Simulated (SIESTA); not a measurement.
This SIESTA 5.4.2 run on SbPb needs a look.

Contents of SbPb.fdf:

```
SystemName                      SbPb
SystemLabel                     SbPb
NumberOfSpecies                 2
NumberOfAtoms                   2
%block ChemicalSpeciesLabel
  1  82 Pb
  2  51 Sb
%endblock ChemicalSpeciesLabel

UseStructFile                   true

%block kgrid.MonkhorstPack
    7   0   0  0.0
    0   7   0  0.0
    0   0   7  0.0
%endblock kgrid.MonkhorstPack
XC.Functional                   GGA
XC.Authors                      PBE
PAO.BasisSize                   DZP
PAO.EnergyShift                 0.003 Ry
Mesh.Cutoff                     500 eV
OccupationFunction              FD
ElectronicTemperature           0.05 eV
MaxSCFIterations                75
SCF.MustConverge                false
SCF.Mixer.Method                Pulay
SCF.Mixer.Weight                0.25
SCF.Mixer.History               8
SCF.DM.Tolerance                5.0e-05
SCF.H.Tolerance                 1.0e-03 eV
WriteForces                     true
Charge.Mulliken                 end
Charge.Hirshfeld                end
Charge.Voronoi                  end
SaveRho                         true
SaveElectrostaticPotential      true
%block PAO.Basis
  Pb 4
  n=6 0 2
    6.167 0.000
  n=6 1 2
    8.915 0.000
  n=5 2 2
    4.155 0.000
  n=6 2 1
    8.915
  Sb 4
  n=5 0 2
    5.984 0.000
  n=5 1 2
    7.890 0.000
  n=4 2 2
    3.483 0.000
  n=5 2 1
    7.890
%endblock PAO.Basis
```

The input SbPb.STRUCT_IN:

```
   0.0000000000     3.1612433100     3.1612433100
   3.1612433100     0.0000000000     3.1612433100
   3.1612433100     3.1612433100     0.0000000000
2
1  82    0.0000000000     0.0000000000     0.0000000000
2  51    0.5000000000     0.5000000000     0.5000000000
```

Potentials or basis: PseudoDojo 0.4 standard (PBE files), DZP (energy shift 0.003 Ry; two zetas on semicore shells).

Command:

```bash
$ siesta < SbPb.fdf > SbPb.out 2>&1
```

SbPb.out:

```text
Version         : 5.4.2

                           ***********************
                           *  WELCOME TO SIESTA  *
                           ***********************

 NOTE: Siesta V5 introduces some new defaults for basis-set generation
 NOTE: which might lead to slightly different numerical results.
 NOTE: Please see the manual for full details and compatibility measures.

reinit: Reading from standard input
reinit: Dumping input in INPUT_TMP.10681
************************** Dump of input data file ****************************
SystemName                      SbPb
SystemLabel                     SbPb
NumberOfSpecies                 2
NumberOfAtoms                   2
%block ChemicalSpeciesLabel
  1  82 Pb
  2  51 Sb
%endblock ChemicalSpeciesLabel
UseStructFile                   true
%block kgrid.MonkhorstPack
    7   0   0  0.0
    0   7   0  0.0
    0   0   7  0.0
%endblock kgrid.MonkhorstPack
XC.Functional                   GGA
XC.Authors                      PBE
PAO.BasisSize                   DZP
PAO.EnergyShift                 0.003 Ry
Mesh.Cutoff                     500 eV
OccupationFunction              FD
[... 722 lines left out ...]
    (Free)E + p_basis*V_orbitals       =       -4388.789585 eV
    (Free)Eharris+ p_basis*V_orbitals  =       -4388.789585 eV

mulliken: Atomic and Orbital Populations:

Species: Pb
Atom  Qatom  Qorb
               6s      6s      6py     6pz     6px     6py     6pz     6px
               5dxy    5dyz    5dz2    5dxz    5dx2-y2 5dxy    5dyz    5dz2
               5dxz    5dx2-y2 6dxy    6dyz    6dz2    6dxz    6dx2-y2
   1 13.932   1.738   0.050   0.476   0.476   0.476   0.134   0.134   0.134
              1.949   1.949   1.955   1.949   1.955   0.057   0.057   0.042

              0.057   0.042   0.046   0.046   0.081   0.046   0.081

Species: Sb
Atom  Qatom  Qorb
               5s      5s      5py     5pz     5px     5py     5pz     5px
               4dxy    4dyz    4dz2    4dxz    4dx2-y2 4dxy    4dyz    4dz2
               4dxz    4dx2-y2 5dxy    5dyz    5dz2    5dxz    5dx2-y2
   2 15.068   1.874  -0.005   0.622   0.622   0.622   0.287   0.287   0.287
              1.929   1.929   1.949   1.929   1.949   0.076   0.076   0.059

              0.076   0.059   0.057   0.057   0.134   0.057   0.134

mulliken: Qtot =       29.000

Mulliken Atomic Populations:
Atom #   charge [q] valence [e]  Species
     1     0.067899   13.932101  Pb
     2    -0.067899   15.067899  Sb
 Total    -0.000000

Hirshfeld Atomic Populations:
Atom #   charge [q] valence [e]  Species
     1     0.062686   13.937314  Pb
     2    -0.064639   15.064639  Sb
 Total    -0.001952

Voronoi Atomic Populations:
Atom #   charge [q] valence [e]  Species
     1     0.080559   13.919441  Pb
     2    -0.080522   15.080522  Sb
 Total     0.000037

Job completed
```

Problem. What happened, and what is wrong with the input?

Solution. The run converged. The input holds a flaw that was put in on purpose: mesh cutoff in eV where Ry was meant (Mesh.Cutoff = 500 eV). The program doesn't stop on it, so the numbers can't be trusted though the run ends normally.

The PBE single point behind this (2 atoms in its input) took 12 s (wall time) on one thread of Arm Neoverse V2. The host was shared with other jobs.
